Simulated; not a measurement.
Program: an electronic-structure code.

The input (input.yaml):

```yaml
crystal:
  lattice:
    - [6.619841, 0.0, 0.0]
    - [0.0, 6.619841, 0.0]
    - [0.0, 0.0, 5.995332]
  atoms:
    - { symbol: Zr, position: [-0.00922309, -0.0252373, 0.01307256] }
    - { symbol: Zr, position: [0.01329253, 0.48341512, 0.26690502] }
    - { symbol: Si, position: [-0.00038566, -0.02014288, 0.51605765] }
    - { symbol: Si, position: [0.49472129, 0.0296922, 0.24709585] }
    - { symbol: O, position: [0.46697128, 0.34683395, 0.82076754] }
    - { symbol: O, position: [0.67347223, -0.00111327, 0.067507] }
    - { symbol: O, position: [0.30787164, 0.03022343, 0.06875426] }
    - { symbol: O, position: [0.02663787, 0.16835666, 0.34602796] }
    - { symbol: O, position: [0.31554733, 0.54200652, 0.16297042] }
    - { symbol: O, position: [0.52006224, 0.21288502, 0.42518588] }
    - { symbol: O, position: [0.48766342, 0.8456928, 0.42681225] }
    - { symbol: O, position: [0.1745932, -0.06302658, 0.70002308] }
    - { symbol: Zr, position: [0.53874886, 0.53960957, 0.4794014] }
    - { symbol: Zr, position: [0.48861983, 0.01988983, 0.74597937], spin: 0.11 }
    - { symbol: Si, position: [0.50401293, 0.54187374, -0.00250385] }
    - { symbol: Si, position: [-0.00958749, 0.44718567, 0.80249473] }
    - { symbol: O, position: [-0.01464014, 0.80111693, 0.32792662] }
    - { symbol: O, position: [0.24502831, 0.48400821, 0.53473602] }
    - { symbol: O, position: [0.84429917, 0.47717039, 0.58069766] }
    - { symbol: O, position: [0.52767551, 0.7052924, 0.8017325] }
    - { symbol: O, position: [0.81156315, 0.00171491, 0.68797463] }
    - { symbol: O, position: [-0.01229173, 0.65884608, 0.94573344] }
    - { symbol: O, position: [-0.0869246, 0.29144516, 0.99399023] }
    - { symbol: O, position: [0.68699005, 0.53726159, 0.17943079] }
    - { symbol: B, position: [0.25502247, 0.35781303, 0.72213277], spin: 0.1 }
magnetization:
  spin_polarized: true
basis:
  ecutwfc: 420.0
kpoints:
  mp_grid: { grid: [2, 2, 2] }
hamiltonian:
  xc: pbe
  pseudopotentials: { kind: paw, paw: { folder: soft_1 } }
scf:
  occupations: { method: gaussian, width: 0.05 }
  lower_state_search: "off"
  max_iter: 96
neb:
  images: 5
  f_tol: 0.03
  initial_path: idpp
  max_iterations: 8
  final_atoms:
    - { symbol: B, position: [0.22396312, 0.23517846, 0.69996877] }
    - { symbol: O, position: [0.69233529, 0.50815413, 0.20793631] }
    - { symbol: O, position: [0.06870429, 0.30331637, 0.86640409] }
    - { symbol: O, position: [-0.00454458, 0.67611531, 0.95895135] }
    - { symbol: O, position: [0.81691348, -0.00850576, 0.69483273] }
    - { symbol: O, position: [0.48031514, 0.66412187, 0.84103327] }
    - { symbol: O, position: [0.81597056, 0.50176951, 0.58472052] }
    - { symbol: O, position: [0.17119414, 0.6039506, 0.56851799] }
    - { symbol: O, position: [-0.02785396, 0.83059389, 0.31671304] }
    - { symbol: Si, position: [0.00572126, 0.52571667, 0.74843397] }
    - { symbol: Si, position: [0.51339332, 0.48498656, 0.02549304] }
    - { symbol: Zr, position: [0.49923435, -0.00603883, 0.75799596] }
    - { symbol: Zr, position: [0.48160544, 0.47367959, 0.53226053] }
    - { symbol: O, position: [0.17620782, 0.01884177, 0.65570773] }
    - { symbol: O, position: [0.49256552, 0.80077475, 0.44493066] }
    - { symbol: O, position: [0.53504385, 0.16623102, 0.42985501] }
    - { symbol: O, position: [0.31617404, 0.46777187, 0.19615985] }
    - { symbol: O, position: [-0.0262836, 0.19352777, 0.30354766] }
    - { symbol: O, position: [0.3029127, -0.00616708, 0.0811905] }
    - { symbol: O, position: [0.67511088, -0.03446245, 0.07216629] }
    - { symbol: O, position: [0.58157893, 0.30210279, 0.85965632] }
    - { symbol: Si, position: [0.49417726, -0.02130457, 0.25911942] }
    - { symbol: Si, position: [-0.02741682, 0.01401352, 0.49043225] }
    - { symbol: Zr, position: [0.00153801, 0.51578498, 0.27872694] }
    - { symbol: Zr, position: [-0.01725658, -0.00672527, 0.00860892] }
  order_check: true
```

Command:

```bash
$ dft run input.yaml --threads 4 --pin off --max-ram 10240MiB --backend cpu --events-out ev --progress --plain --runs-dir out
```

**Question.** Does this input run?

**Answer.** The program refused the input.

```
Error: 14 input errors — fix all and re-run
  1. invalid value for `neb.final_atoms`: atom 0 is B but atom 0 of crystal.atoms is Zr — the final endpoint must list the same atoms in the same order
  2. invalid value for `neb.final_atoms`: atom 1 is O but atom 1 of crystal.atoms is Zr — the final endpoint must list the same atoms in the same order
  3. invalid value for `neb.final_atoms`: atom 2 is O but atom 2 of crystal.atoms is Si — the final endpoint must list the same atoms in the same order
  4. invalid value for `neb.final_atoms`: atom 3 is O but atom 3 of crystal.atoms is Si — the final endpoint must list the same atoms in the same order
  5. invalid value for `neb.final_atoms`: atom 9 is Si but atom 9 of crystal.atoms is O — the final endpoint must list the same atoms in the same order
  6. invalid value for `neb.final_atoms`: atom 10 is Si but atom 10 of crystal.atoms is O — the final endpoint must list the same atoms in the same order
  7. invalid value for `neb.final_atoms`: atom 11 is Zr but atom 11 of crystal.atoms is O — the final endpoint must list the same atoms in the same order
[...]
 12. invalid value for `neb.final_atoms`: atom 22 is Si but atom 22 of crystal.atoms is O — the final endpoint must list the same atoms in the same order
 13. invalid value for `neb.final_atoms`: atom 23 is Zr but atom 23 of crystal.atoms is O — the final endpoint must list the same atoms in the same order
 14. invalid value for `neb.final_atoms`: atom 24 is Zr but atom 24 of crystal.atoms is B — the final endpoint must list the same atoms in the same order
```

Timing: the PBE path search behind this (25 atoms in its input) lasted 0.02 s of wall time on 4 threads of Arm Neoverse V2. The host was shared, and the program was a development build.
